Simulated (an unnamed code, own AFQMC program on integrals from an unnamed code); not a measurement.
# SiGeH₇ (doublet): AFQMC on the coupled-cluster ladder at distance Si1–H5 along a hydrogen transfer = 1.618 Å, cc-pVDZ

Aim: compute SiGeH₇ (doublet) with auxiliary-field quantum Monte Carlo on the same integrals as coupled cluster, and set the energies side by side.

Method: cc-pVDZ, frozen cores; program: unnamed code, Gaussian basis, and an in-house AFQMC program on its integrals; all values are calculated.

To be run: PBE (unrestricted); r2SCAN (unrestricted); PBE0 (unrestricted); CCSD(T) on UHF; B3LYP (unrestricted); wB97M-V (unrestricted); B2PLYP (unrestricted); CCSDT(Q) on UHF; CCSD(T) on UHF; CCSD(T) on UHF; PBE (unrestricted); r2SCAN (unrestricted); PBE0 (unrestricted); B3LYP (unrestricted); wB97M-V (unrestricted); B2PLYP (unrestricted); Phaseless AFQMC, single-determinant trial on UHF.

36 further runs of the same task are left out: 4 that didn't finish, 32 set aside as unsound or not needed.

## 1. What is computed

The geometry derives from fragments relaxed apart (PBE0/def2-TZVP) and kept rigid, so it is no stationary point. A hydrogen atom is moved between rigid fragments. No spin-orbit coupling is included. The filled d shell of Ge may be among the frozen orbitals whatever the setting's name suggests; the logs give the count.

9 atoms, charge 0, spin multiplicity 2.

Atoms are counted from 1 here; the program's logs count them from 0.

Bond lengths: Si1–H2 1.485 Å, Si1–H3 1.485 Å, Si1–H4 1.485 Å, Si1–H5 1.618 Å, H5–Ge6 1.862 Å, Ge6–H7 1.539 Å, Ge6–H8 1.539 Å, Ge6–H9 1.539 Å. Angles: H2–Si1–H3 109.5°, H2–Si1–H4 109.5°, H2–Si1–H5 109.5°, H3–Si1–H4 109.5°, H3–Si1–H5 109.5°, H4–Si1–H5 109.5°, Si1–H5–Ge6 180.0°, H5–Ge6–H7 107.7°, H5–Ge6–H8 107.7°, H5–Ge6–H9 107.7°, H7–Ge6–H8 111.2°, H7–Ge6–H9 111.2°, H8–Ge6–H9 111.2°.

## 2. PBE (unrestricted)

Contents of in.yaml:

```yaml
crystal:
  periodic: [false, false, false]
  atoms:
    - {symbol: Si, position_ang: [-2.457404, 0.000000, 0.000000]}
    - {symbol: H, position_ang: [-2.952276, 1.399708, 0.000001]}
    - {symbol: H, position_ang: [-2.952276, -0.699854, 1.212183]}
    - {symbol: H, position_ang: [-2.952276, -0.699854, -1.212182]}
    - {symbol: H, position_ang: [-0.839404, 0.000000, 0.000000]}
    - {symbol: Ge, position_ang: [1.022596, 0.000000, 0.000000]}
    - {symbol: H, position_ang: [1.491264, -1.465915, 0.000000]}
    - {symbol: H, position_ang: [1.491264, 0.732958, -1.269520]}
    - {symbol: H, position_ang: [1.491264, 0.732958, 1.269519]}
basis:
  gaussian: {orbitals: cc-pVDZ}
magnetization: {spin_polarized: true, initial_magnetization: 1}
hamiltonian: {xc: {name: PBE}}
output: {orbitals: {seedname: orbitals}}
```

Command:

```bash
> dft run in.yaml --threads 1 --pin off --events-out ev --progress --plain --max-ram 8192MiB --backend cpu
```

Output:

```text
Functional definition: PBE
  name "PBE"
  cite "Perdew, Burke & Ernzerhof, Phys. Rev. Lett. 77, 3865 (1996) doi:10.1103/PhysRevLett.77.3865"
  parent pbe
  parameter kappa = 0.804
  parameter beta = 0.06672455060314922
  exchange = pbe_x(kappa = kappa, mu = beta*pi^2/3)
  correlation = pbe_c(beta = beta)
1019 factors; their error is unknown
mean field evaluation 1: about -64492.2536 eV, gradient 1.1e1 eV
mean field evaluation 2: about -64493.0836 eV, gradient 5.1e0 eV
mean field evaluation 4: about -64493.2823 eV, gradient 1.3e-1 eV
mean field evaluation 8: about -64493.2719 eV, gradient 7.1e-2 eV
mean field evaluation 16: about -64493.2719 eV, gradient 1.8e-5 eV
mean field -64493.27189783 eV, -2370.0840271354 hartree, gradient 1.8e-5 eV, S^2 0.752140; 0 other end points of the search recorded, 0 dependent functions left out
reference -64493.27194148 eV, -2370.0840287397 hartree; 27, 26 occupied and 53, 54 virtual orbitals, 1019 factors
Total energy: -64493.27194148 eV, -2370.0840287397 hartree
```

Wall time 2.3 s (1 thread of AMD EPYC 7R13 (Zen 3), shared host); peak memory 1.6 GiB.

From the report: ⟨S²⟩ of the determinant 0.752 (pure doublet: 0.75).

## 3. r2SCAN (unrestricted)

in.yaml, as its differences from that of step 2:

```diff
@@ -15,3 +15,2 @@
 magnetization: {spin_polarized: true, initial_magnetization: 1}
-hamiltonian: {xc: {name: PBE}}
-output: {orbitals: {seedname: orbitals}}
+hamiltonian: {xc: {name: r2SCAN}}
```

Same command.

Output:

```text
Functional definition: r2SCAN
  name "r2SCAN"
  cite "Furness, Kaplan, Ning, Perdew & Sun, J. Phys. Chem. Lett. 11, 8208 (2020) doi:10.1021/acs.jpclett.0c02405"
  cite "Furness, Kaplan, Ning, Perdew & Sun, J. Phys. Chem. Lett. 11, 9248 (2020) doi:10.1021/acs.jpclett.0c03077"
  parent r2scan
  parameter k0 = 0.174
  parameter k1 = 0.065
  parameter a1 = 4.9479
  exchange = r2scan_x(k0 = k0, k1 = k1, a1 = a1)
  correlation = r2scan_c
1019 factors; their error is unknown
mean field evaluation 1: about -64504.7665 eV, gradient 8.3e0 eV
mean field evaluation 2: about -64505.2732 eV, gradient 3.2e0 eV
mean field evaluation 4: about -64505.3464 eV, gradient 2.1e-1 eV
mean field evaluation 8: about -64505.3368 eV, gradient 3.0e-2 eV
mean field evaluation 16: about -64505.3368 eV, gradient 3.4e-5 eV
mean field -64505.33680088 eV, -2370.5274041447 hartree, gradient 3.4e-5 eV, S^2 0.756620; 0 other end points of the search recorded, 0 dependent functions left out
reference -64505.33681473 eV, -2370.5274046537 hartree; 27, 26 occupied and 53, 54 virtual orbitals, 1019 factors
Total energy: -64505.33681473 eV, -2370.5274046537 hartree
```

Wall time 5.5 s (1 thread of AMD EPYC 7R13 (Zen 3), shared host); peak memory 1.6 GiB.

From the report: ⟨S²⟩ of the determinant 0.757 (pure doublet: 0.75).

## 4. PBE0 (unrestricted)

in.yaml, as its differences from that of step 3:

```diff
@@ -15,2 +15,3 @@
 magnetization: {spin_polarized: true, initial_magnetization: 1}
-hamiltonian: {xc: {name: r2SCAN}}
+hamiltonian: {xc: {name: PBE0}}
+output: {orbitals: {seedname: orbitals}}
```

Same command.

Output:

```text
Functional definition: PBE0
  name "PBE0"
  cite "Adamo & Barone, J. Chem. Phys. 110, 6158 (1999) doi:10.1063/1.478522"
  cite "Perdew, Burke & Ernzerhof, Phys. Rev. Lett. 77, 3865 (1996) doi:10.1103/PhysRevLett.77.3865"
  parent pbe
  parameter a = 0.25
  parameter kappa = 0.804
  parameter beta = 0.06672455060314922
  exchange = (1 - a)*pbe_x(kappa = kappa, mu = beta*pi^2/3) + a*exact_x
  correlation = pbe_c(beta = beta)
808 factors; integrals over basis functions are off by at most 1.1e-3 eV
mean field evaluation 1: about -64495.4690 eV, gradient 6.2e0 eV
mean field evaluation 2: about -64495.7421 eV, gradient 2.0e0 eV
mean field evaluation 4: about -64495.7672 eV, gradient 8.5e-1 eV
mean field evaluation 8: about -64495.8251 eV, gradient 1.7e-2 eV
mean field evaluation 16: about -64495.8251 eV, gradient 7.8e-5 eV
mean field -64495.82514863 eV, -2370.1778573719 hartree, gradient 7.8e-5 eV, S^2 0.754312; 0 other end points of the search recorded, 0 dependent functions left out
reference -64495.82518151 eV, -2370.1778585800 hartree; 27, 26 occupied and 53, 54 virtual orbitals, 808 factors
Total energy: -64495.82518151 eV, -2370.1778585800 hartree
```

Wall time 3.4 s (1 thread of AMD EPYC 7R13 (Zen 3), shared host); peak memory 1.6 GiB.

From the report: ⟨S²⟩ of the determinant 0.754 (pure doublet: 0.75).

## 5. CCSD(T) on UHF

in.yaml, as its differences from that of step 4:

```diff
@@ -15,3 +15,2 @@
 magnetization: {spin_polarized: true, initial_magnetization: 1}
-hamiltonian: {xc: {name: PBE0}}
-output: {orbitals: {seedname: orbitals}}
+correlation: {method: ccsd_t, electrons: outside_noble_gas, hamiltonian_folder: ham}
```

Command:

```bash
> dft run in.yaml --threads 1 --pin off --events-out ev --progress --plain --max-ram 24576MiB --backend cuda --devices 0, --max-vram 18GiB
```

Output, shortened:

```text
Functional definition: HF
  name "HF"
  cite "Fock, Z. Phys. 61, 126 (1930) doi:10.1007/BF01340294"
  parent pbe
[...]
808 factors; integrals over basis functions are off by at most 1.1e-3 eV
[...]
mean field -64443.15053212 eV, -2368.2421009191 hartree, gradient 3.3e-6 eV, S^2 0.767940; 0 other end points of the search recorded, 0 dependent functions left out
19 core orbitals not correlated: weight in the atoms' cores, before any rotation towards them, 0.999 or more for the frozen orbitals, at most 0.000 for the correlated occupied ones
reference -64443.15053212 eV, -2368.2421009191 hartree; 8, 7 occupied and 53, 54 virtual orbitals, 808 factors
second order -5.95602409 eV of doubles, -0.00000000 eV of singles
cycle   1  -7.07033193 eV  change    -1.1e0 eV  update   7.8e-2
[...]
cycle  10  -7.48593561 eV  change    1.4e-6 eV  update   4.6e-6
perturbative correction -0.15846393 eV, -0.0058234420 hartree
Total energy: -64450.79493166 eV, -2368.5230274207 hartree
```

Wall time 13 s (1 × NVIDIA H100 80GB HBM3 with 1 thread of AMD EPYC 7R13 (Zen 3), shared host); peak host memory 1.6 GiB.

From the report: ⟨S²⟩ of the determinant 0.768 (pure doublet: 0.75); correlation -7.6444 eV; T1 0.013; largest double amplitude 0.03.

This run also writes the integrals to the folder ham.

## 6. B3LYP (unrestricted)

in.yaml, as its differences from that of step 5:

```diff
@@ -15,2 +15,2 @@
 magnetization: {spin_polarized: true, initial_magnetization: 1}
-correlation: {method: ccsd_t, electrons: outside_noble_gas, hamiltonian_folder: ham}
+hamiltonian: {xc: {name: B3LYP}}
```

Command:

```bash
> dft run in.yaml --threads 1 --pin off --events-out ev --progress --plain --max-ram 8192MiB --backend cpu
```

Output, shortened:

```text
Functional definition: B3LYP
  name "B3LYP"
  cite "Stephens, Devlin, Chabalowski & Frisch, J. Phys. Chem. 98, 11623 (1994) doi:10.1021/j100096a001"
  cite "Becke, Phys. Rev. A 38, 3098 (1988) doi:10.1103/PhysRevA.38.3098"
  cite "Lee, Yang & Parr, Phys. Rev. B 37, 785 (1988) doi:10.1103/PhysRevB.37.785"
  cite "Vosko, Wilk & Nusair, Can. J. Phys. 58, 1200 (1980) doi:10.1139/p80-159"
[...]
808 factors; integrals over basis functions are off by at most 1.1e-3 eV
[...]
mean field -64508.60271594 eV, -2370.6474243094 hartree, gradient 3.7e-5 eV, S^2 0.752833; 0 other end points of the search recorded, 0 dependent functions left out
reference -64508.60301170 eV, -2370.6474351784 hartree; 27, 26 occupied and 53, 54 virtual orbitals, 808 factors
Total energy: -64508.60301170 eV, -2370.6474351784 hartree
```

Wall time 3.3 s (1 thread of AMD EPYC 7R13 (Zen 3), shared host); peak memory 1.6 GiB.

From the report: ⟨S²⟩ of the determinant 0.753 (pure doublet: 0.75).

## 7. wB97M-V (unrestricted)

in.yaml, as its differences from that of step 6:

```diff
@@ -15,2 +15,3 @@
 magnetization: {spin_polarized: true, initial_magnetization: 1}
-hamiltonian: {xc: {name: B3LYP}}
+hamiltonian: {xc: {name: wB97M-V}}
+output: {orbitals: {seedname: orbitals}}
```

Same command.

Output, shortened:

```text
Functional definition: wB97M-V
  name "wB97M-V"
  cite "Mardirossian & Head-Gordon, J. Chem. Phys. 144, 214110 (2016) doi:10.1063/1.4952647"
  cite "Becke, J. Chem. Phys. 107, 8554 (1997) doi:10.1063/1.475007"
  cite "Vydrov & Van Voorhis, J. Chem. Phys. 133, 244103 (2010) doi:10.1063/1.3521275"
  # Of w^i u^j: cxij and so on, Table III.
[...]
  gx(w, u) = 1 - cx + cx01*u + cx10*w
  gss(w, u) = css00 + css04*u^4 + css10*w + css20*w^2 + css43*w^4*u^3
  gos(w, u) = cos00 + cos10*w + (cos20 + cos21*u)*w^2 + (cos60 + cos61*u)*w^6
[...]
      + integral(e_c_pw_mod_opposite_spin*gos(b97_w_opposite, b97_u_opposite)) + vv10(b, c)
808 factors; integrals over basis functions are off by at most 1.1e-3 eV
283 factors; integrals over basis functions are off by at most 9.4e-6 eV
[...]
mean field -64501.68685683 eV, -2370.3932711749 hartree, gradient 2.9e-5 eV, S^2 0.753420; 0 other end points of the search recorded, 0 dependent functions left out
reference -64501.68690506 eV, -2370.3932729474 hartree; 27, 26 occupied and 53, 54 virtual orbitals, 808 factors
Total energy: -64501.68690506 eV, -2370.3932729474 hartree
```

Wall time 14 s (1 thread of AMD EPYC 7R13 (Zen 3), shared host); peak memory 1.6 GiB.

From the report: ⟨S²⟩ of the determinant 0.753 (pure doublet: 0.75).

## 8. B2PLYP (unrestricted)

in.yaml, as its differences from that of step 7:

```diff
@@ -15,3 +15,3 @@
 magnetization: {spin_polarized: true, initial_magnetization: 1}
-hamiltonian: {xc: {name: wB97M-V}}
-output: {orbitals: {seedname: orbitals}}
+hamiltonian: {xc: {name: B2PLYP}}
+correlation: {electrons: outside_noble_gas}
```

Launched as before.

Output, shortened:

```text
Functional definition: B2PLYP
  name "B2PLYP"
  cite "Grimme, J. Chem. Phys. 124, 034108 (2006) doi:10.1063/1.2148954"
  cite "Becke, Phys. Rev. A 38, 3098 (1988) doi:10.1103/PhysRevA.38.3098"
  cite "Lee, Yang & Parr, Phys. Rev. B 37, 785 (1988) doi:10.1103/PhysRevB.37.785"
[...]
808 factors; integrals over basis functions are off by at most 1.1e-3 eV
[...]
mean field -64489.06083742 eV, -2369.9292735198 hartree, gradient 3.4e-6 eV, S^2 0.757350; 0 other end points of the search recorded, 0 dependent functions left out
19 core orbitals not correlated: weight in the atoms' cores, before any rotation towards them, 0.999 or more for the frozen orbitals, at most 0.001 for the correlated occupied ones
reference -64489.06102675 eV, -2369.9292804775 hartree; 8, 7 occupied and 53, 54 virtual orbitals, 808 factors
second order -7.44929418 eV of doubles, -0.00000000 eV of singles
Total energy: -64491.07233618 eV, -2370.0031947357 hartree
```

It took 3.8 s on 1 thread of AMD EPYC 7R13 (Zen 3), shared host; peak memory 1.6 GiB.

From the report: ⟨S²⟩ of the determinant 0.757 (pure doublet: 0.75).

## 9. CCSDT(Q) on UHF

in.yaml, as its differences from that of step 8:

```diff
@@ -15,3 +15,2 @@
 magnetization: {spin_polarized: true, initial_magnetization: 1}
-hamiltonian: {xc: {name: B2PLYP}}
-correlation: {electrons: outside_noble_gas}
+correlation: {method: ccsdt_q, electrons: outside_noble_gas}
```

Command:

```bash
> dft run in.yaml --threads 1 --pin off --events-out ev --progress --plain --max-ram 24576MiB --backend cuda --devices 0, --max-vram 18GiB
```

Output, shortened:

```text
Functional definition: HF
  name "HF"
  cite "Fock, Z. Phys. 61, 126 (1930) doi:10.1007/BF01340294"
  parent pbe
[...]
1569 factors; integrals over basis functions are off by at most 2.5e-7 eV
[...]
mean field -64443.15068071 eV, -2368.2421063796 hartree, gradient 2.3e-6 eV, S^2 0.767940; 0 other end points of the search recorded, 0 dependent functions left out
19 core orbitals not correlated: weight in the atoms' cores, before any rotation towards them, 0.999 or more for the frozen orbitals, at most 0.000 for the correlated occupied ones
reference -64443.15068071 eV, -2368.2421063796 hartree; 8, 7 occupied and 53, 54 virtual orbitals, 1569 factors
second order -5.95608862 eV of doubles, -0.00000000 eV of singles
cycle   1  -7.07032071 eV  change    -1.1e0 eV  update   8.5e-2
[...]
cycle  14  -7.68047092 eV  change   -1.2e-6 eV  update   4.4e-7
perturbative correction -0.00499657 eV, -0.0001836206 hartree
Total energy: -64450.83614820 eV, -2368.5245421004 hartree
```

Wall time 23 s (1 × NVIDIA H100 80GB HBM3 with 1 thread of AMD EPYC 7R13 (Zen 3), shared host); peak host memory 1.6 GiB.

From the report: ⟨S²⟩ of the determinant 0.768 (pure doublet: 0.75); correlation -7.6855 eV; T1 0.013; largest double amplitude 0.03.

## 10. CCSD(T) on UHF

in.yaml, as its differences from that of step 9:

```diff
@@ -13,4 +13,4 @@
 basis:
-  gaussian: {orbitals: cc-pVDZ}
+  gaussian: {orbitals: def2-TZVPP}
 magnetization: {spin_polarized: true, initial_magnetization: 1}
-correlation: {method: ccsdt_q, electrons: outside_noble_gas}
+correlation: {method: ccsd_t, electrons: outside_noble_gas}
```

Launched as before.

Output, shortened:

```text
Functional definition: HF
  name "HF"
  cite "Fock, Z. Phys. 61, 126 (1930) doi:10.1007/BF01340294"
  parent pbe
[...]
1087 factors; integrals over basis functions are off by at most 1.0e-3 eV
[...]
mean field -64444.47434497 eV, -2368.2907501441 hartree, gradient 2.9e-6 eV, S^2 0.768754; 0 other end points of the search recorded, 0 dependent functions left out
19 core orbitals not correlated: weight in the atoms' cores, before any rotation towards them, 1.000 or more for the frozen orbitals, at most 0.000 for the correlated occupied ones
reference -64444.47434497 eV, -2368.2907501441 hartree; 8, 7 occupied and 161, 162 virtual orbitals, 1087 factors
second order -7.36847948 eV of doubles, -0.00000000 eV of singles
cycle   1  -8.42552232 eV  change    -1.1e0 eV  update   7.9e-2
[...]
cycle   9  -8.84302035 eV  change    1.4e-5 eV  update   1.8e-5
perturbative correction -0.24627619 eV, -0.0090504830 hartree
Total energy: -64453.56364151 eV, -2368.6247756308 hartree
```

Run time: 6.5 s. Hardware: 1 × NVIDIA H100 80GB HBM3 with 1 thread of AMD EPYC 7R13 (Zen 3), shared host; peak host memory 1.6 GiB.

From the report: ⟨S²⟩ of the determinant 0.769 (pure doublet: 0.75); correlation -9.0893 eV; T1 0.014; largest double amplitude 0.03.

## 11. CCSD(T) on UHF

in.yaml, as its differences from that of step 10:

```diff
@@ -13,3 +13,3 @@
 basis:
-  gaussian: {orbitals: def2-TZVPP}
+  gaussian: {orbitals: "def2-QZVPP.json"}
 magnetization: {spin_polarized: true, initial_magnetization: 1}
```

Launched as before.

Output, shortened:

```text
Functional definition: HF
  name "HF"
  cite "Fock, Z. Phys. 61, 126 (1930) doi:10.1007/BF01340294"
  parent pbe
[...]
2218 factors; integrals over basis functions are off by at most 1.0e-3 eV
[...]
mean field -64445.88443986 eV, -2368.3425701756 hartree, gradient 2.2e-6 eV, S^2 0.769063; 0 other end points of the search recorded, 0 dependent functions left out
19 core orbitals not correlated: weight in the atoms' cores, before any rotation towards them, 1.000 or more for the frozen orbitals, at most 0.000 for the correlated occupied ones
reference -64445.88443986 eV, -2368.3425701756 hartree; 8, 7 occupied and 342, 343 virtual orbitals, 2218 factors
second order -7.84976074 eV of doubles, -0.00000000 eV of singles
cycle   1  -8.79476665 eV  change   -9.5e-1 eV  update   7.8e-2
[...]
cycle  10  -9.21325090 eV  change    1.2e-5 eV  update   7.3e-6
perturbative correction -0.27530825 eV, -0.0101173916 hartree
Total energy: -64455.37299902 eV, -2368.6912682930 hartree
```

It took 49 s on 1 × NVIDIA H100 80GB HBM3 with 1 thread of AMD EPYC 7R13 (Zen 3), shared host; peak host memory 1.6 GiB.

From the report: ⟨S²⟩ of the determinant 0.769 (pure doublet: 0.75); correlation -9.4886 eV; T1 0.014; largest double amplitude 0.02.

## 12. PBE (unrestricted)

in.yaml, as its differences from that of step 11:

```diff
@@ -13,4 +13,5 @@
 basis:
-  gaussian: {orbitals: "def2-QZVPP.json"}
+  gaussian: {orbitals: def2-TZVP}
 magnetization: {spin_polarized: true, initial_magnetization: 1}
-correlation: {method: ccsd_t, electrons: outside_noble_gas}
+hamiltonian: {xc: {name: PBE}}
+output: {orbitals: {seedname: orbitals}}
```

Launched as before.

Output:

```text
Functional definition: PBE
  name "PBE"
  cite "Perdew, Burke & Ernzerhof, Phys. Rev. Lett. 77, 3865 (1996) doi:10.1103/PhysRevLett.77.3865"
  parent pbe
  parameter kappa = 0.804
  parameter beta = 0.06672455060314922
  exchange = pbe_x(kappa = kappa, mu = beta*pi^2/3)
  correlation = pbe_c(beta = beta)
918 factors; their error is unknown
mean field evaluation 1: about -64493.0879 eV, gradient 2.0e1 eV
mean field evaluation 2: about -64493.7637 eV, gradient 2.1e1 eV
mean field evaluation 4: about -64494.6491 eV, gradient 4.5e-1 eV
mean field evaluation 8: about -64494.6323 eV, gradient 5.9e-2 eV
mean field evaluation 16: about -64494.6323 eV, gradient 6.5e-5 eV
mean field -64494.63233674 eV, -2370.1340223433 hartree, gradient 6.5e-5 eV, S^2 0.752433; 0 other end points of the search recorded, 0 dependent functions left out
reference -64494.63238479 eV, -2370.1340241090 hartree; 27, 26 occupied and 100, 101 virtual orbitals, 918 factors
Total energy: -64494.63238479 eV, -2370.1340241090 hartree
```

Run time: 10 s. Hardware: 1 × NVIDIA H100 80GB HBM3 with 1 thread of AMD EPYC 7R13 (Zen 3), shared host; peak host memory 1.6 GiB.

From the report: ⟨S²⟩ of the determinant 0.752 (pure doublet: 0.75).

## 13. r2SCAN (unrestricted)

in.yaml, as its differences from that of step 12:

```diff
@@ -15,3 +15,2 @@
 magnetization: {spin_polarized: true, initial_magnetization: 1}
-hamiltonian: {xc: {name: PBE}}
-output: {orbitals: {seedname: orbitals}}
+hamiltonian: {xc: {name: r2SCAN}}
```

Launched as before.

Output:

```text
Functional definition: r2SCAN
  name "r2SCAN"
  cite "Furness, Kaplan, Ning, Perdew & Sun, J. Phys. Chem. Lett. 11, 8208 (2020) doi:10.1021/acs.jpclett.0c02405"
  cite "Furness, Kaplan, Ning, Perdew & Sun, J. Phys. Chem. Lett. 11, 9248 (2020) doi:10.1021/acs.jpclett.0c03077"
  parent r2scan
  parameter k0 = 0.174
  parameter k1 = 0.065
  parameter a1 = 4.9479
  exchange = r2scan_x(k0 = k0, k1 = k1, a1 = a1)
  correlation = r2scan_c
918 factors; their error is unknown
mean field evaluation 1: about -64505.7852 eV, gradient 1.5e1 eV
mean field evaluation 2: about -64506.3161 eV, gradient 1.4e1 eV
mean field evaluation 4: about -64506.7052 eV, gradient 5.2e-1 eV
mean field evaluation 8: about -64506.6909 eV, gradient 7.2e-2 eV
mean field evaluation 16: about -64506.6909 eV, gradient 3.0e-5 eV
mean field -64506.69094994 eV, -2370.5771682046 hartree, gradient 3.0e-5 eV, S^2 0.757129; 0 other end points of the search recorded, 0 dependent functions left out
reference -64506.69096676 eV, -2370.5771688230 hartree; 27, 26 occupied and 100, 101 virtual orbitals, 918 factors
Total energy: -64506.69096676 eV, -2370.5771688230 hartree
```

It took 11 s on 1 × NVIDIA H100 80GB HBM3 with 1 thread of AMD EPYC 7R13 (Zen 3), shared host; peak host memory 1.6 GiB.

From the report: ⟨S²⟩ of the determinant 0.757 (pure doublet: 0.75).

[end of part 1 of 2]
